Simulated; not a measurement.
**BGePH (quartet): relaxing a cheap start**

Aim: relax a generated start of BGePH (quartet) and see which bonds hold.

Computed with an electronic-structure code, Gaussian basis. Level: UKS PBE0/def2-TZVP.

### 1 The starting structure

4 atoms, charge 0, spin multiplicity 4.

Atoms are counted from 1 here; the program's logs count them from 0.

Bond lengths: Ge1–B2 1.875 Å, B2–P3 1.790 Å, P3–H4 1.395 Å. Angles: Ge1–B2–P3 173.2°, B2–P3–H4 99.6°.

The start was built by rule and, where that kept it together, relaxed with GFN2-xTB. Sticks and bond lists go by distance. No spin-orbit coupling is included. 

### 2 The run

in.yaml

```yaml
crystal:
  periodic: [false, false, false]
  atoms:
    - {symbol: Ge, position_ang: [-2.399885, -0.146419, -0.001389]}
    - {symbol: B, position_ang: [-0.525904, -0.210210, -0.001735]}
    - {symbol: P, position_ang: [1.243010, -0.483441, -0.001350]}
    - {symbol: H, position_ang: [1.682779, 0.840070, 0.004474]}
basis:
  gaussian: {orbitals: def2-TZVP}
magnetization: {spin_polarized: true, initial_magnetization: 3}
hamiltonian: {xc: pbe0}
relax: {f_tol: 0.004, max_steps: 80}
```

On the command line:

```bash
$ dft run in.yaml --threads 1 --pin off --events-out ev --progress --plain --max-ram 2176MiB
```

Log (excerpt; [...] marks lines left out):

```text
Functional definition: PBE0
  name "PBE0"
  cite "Adamo & Barone, J. Chem. Phys. 110, 6158 (1999) doi:10.1063/1.478522"
  cite "Perdew, Burke & Ernzerhof, Phys. Rev. Lett. 77, 3865 (1996) doi:10.1103/PhysRevLett.77.3865"
  parent pbe
[...]
896 factors; their error is unknown
[...]
mean field -66484.30160048 eV, -2443.2530191395 hartree, gradient 1.4e-5 eV, S^2 3.762708; 4 other end points of the search recorded, 0 dependent functions left out
[...]
reference -66484.30162637 eV, -2443.2530200911 hartree; 28, 25 occupied and 94, 97 virtual orbitals, 896 factors
relax step   1: F+E_penalty+E_count = -66484.30160048 eV  Δ(F+E_penalty+E_count) = +0.000e0 eV  max|allowed force component| = 2.288e0 eV/Å  Δτ_max = 0.0000 Å  (153 SCF iters, accepted)
[...]
relax step   6: F+E_penalty+E_count = -66484.52755047 eV  Δ(F+E_penalty+E_count) = -1.326e-5 eV  max|allowed force component| = 7.151e-3 eV/Å  Δτ_max = 0.0037 Å  (34 SCF iters, accepted)
[...]
relax step   7: F+E_penalty+E_count = -66484.52755398 eV  Δ(F+E_penalty+E_count) = -3.511e-6 eV  max|allowed force component| = 9.825e-5 eV/Å  Δτ_max = 0.0007 Å  (30 SCF iters, accepted)
896 factors; their error is unknown
[...]
mean field -66484.52755398 eV, -2443.2613227776 hartree, gradient 3.7e-5 eV, S^2 3.763533; 3 other end points of the search recorded, 0 dependent functions left out
[...]
reference -66484.52758042 eV, -2443.2613237492 hartree; 28, 25 occupied and 94, 97 virtual orbitals, 896 factors
Total energy: -66484.52758042 eV, -2443.2613237492 hartree
Atom 0 at    -2.485711    -0.107645    -0.001539 Å, force    -0.000098     0.000003    -0.000000 eV/Å
Atom 1 at    -0.532271    -0.245745    -0.001311 Å, force     0.000075     0.000020     0.000001 eV/Å
Atom 2 at     1.359726    -0.520879    -0.001713 Å, force     0.000032    -0.000085    -0.000001 eV/Å
Atom 3 at     1.658256     0.874268     0.004563 Å, force    -0.000009     0.000063     0.000000 eV/Å
Dipole moment:     0.190996     0.093375     0.000493 e Å
```

It took 54 s on 1 thread of Intel Xeon Platinum 8488C, shared host; peak memory 0.33 GiB.

Relaxation path:

```tsv
step	energy from step 1 (eV)	largest force component (eV/Å)
1	0.0000	2.2880
2	-0.1732	1.1761
3	-0.2242	0.1662
4	-0.2255	0.0236
5	-0.2259	0.0159
6	-0.2259	0.0072
7	-0.2260	0.0001
```

Distances of close pairs at the start and the end, largest changes first:

```tsv
bond	before (Å)	after (Å)	change (Å)
B2–P3	1.790	1.912	+0.122
Ge1–B2	1.875	1.958	+0.083
P3–H4	1.395	1.427	+0.032
```

Mulliken charges at the end point, from the report:

```tsv
atom	value (e)
Ge1	-0.05
B2	0.02
P3	-0.06
H4	0.09
```

At the end: Bond lengths: Ge1–B2 1.958 Å, B2–P3 1.912 Å, P3–H4 1.427 Å. Angles: Ge1–B2–P3 175.8°, B2–P3–H4 93.8°.

### 3 Results

```
                  quantity           value
                     steps               7
             energy gained        0.226 eV
shift from the start (rms)         0.082 Å
              total energy  -66484.5276 eV
             dipole moment          1.02 D
                      ⟨S²⟩           3.764
```

In words: The bonds of the start are those of the end. B2–P3 went from 1.790 to 1.912 Å. No vibrations were run, so this is a stationary point, not a proven minimum, and this spin need not be the ground state's.
